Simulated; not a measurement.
The system is HfB.

```xyz
2
Lattice="0.0000 2.3100 2.3100 2.3100 0.0000 2.3100 2.3100 2.3100 0.0000" Properties=species:S:1:pos:R:3 pbc="T T T"
Hf    2.3100    2.3100    2.3100
B     0.0000    0.0000    0.0000
```

```yaml
Program: an electronic-structure code
Task: relaxation of cell and atoms
Functional: revPBE
Potentials_or_basis: built-in PAW
Cutoff: "420 eV (not typed: the program's choice for these potentials)"
k_mesh: 10 × 10 × 10
Occupations: fermi-dirac, width 0.05 eV
Spin: no spin polarisation
```

At the start: volume 12.33 Å³/atom.

Where does the relaxation end?

It ends after 7 steps and the volume is 14.33 Å³/atom (+16.3 %); space group Fm-3m (No. 225, to 0.05 Å).

The path:
| step | energy change (eV) | largest force (eV/Å) | volume (Å³) |
| --- | --- | --- | --- |
| 1 | 0.0000 | 0.0000 | 24.65 |
| 2 | -0.3560 | 0.0000 | 28.51 |
| 3 | -0.3562 | 0.0000 | 28.62 |
| 4 | -0.3562 | 0.0000 | 28.65 |
| 5 | -0.3605 | 0.0000 | 28.65 |
| 6 | -0.3604 | 0.0000 | 28.67 |
| 7 | -0.3604 | 0.0000 | 28.67 |

Final structure:
```
Hf B
1.0
     0.00000    2.42914    2.42914
     2.42914    0.00000    2.42914
     2.42914    2.42914    0.00000
Hf B
1 1
Direct
  0.50000 0.50000 0.50000
  0.00000 0.00000 0.00000
```

Caveat: the volume moved by over 15 %; the plane-wave basis is chosen anew once the cell has moved, so the energies of steps on either side of that aren't comparable; the PAW data sets come from PBE, with cores solved anew for the run's functional, which leaves a small shift of forces and pressure.

Run time: the revPBE cell relaxation behind this (2 atoms in its input) took 4.9 s on 2 threads of Arm Neoverse V2, with a peak memory of 0.32 GiB. Launch command: `dft run input.yaml --threads 2 --pin off --max-ram 5632MiB --backend cpu --events-out ev --progress --plain --runs-dir out`. The host was shared, so the time is rough. The program was a development build.
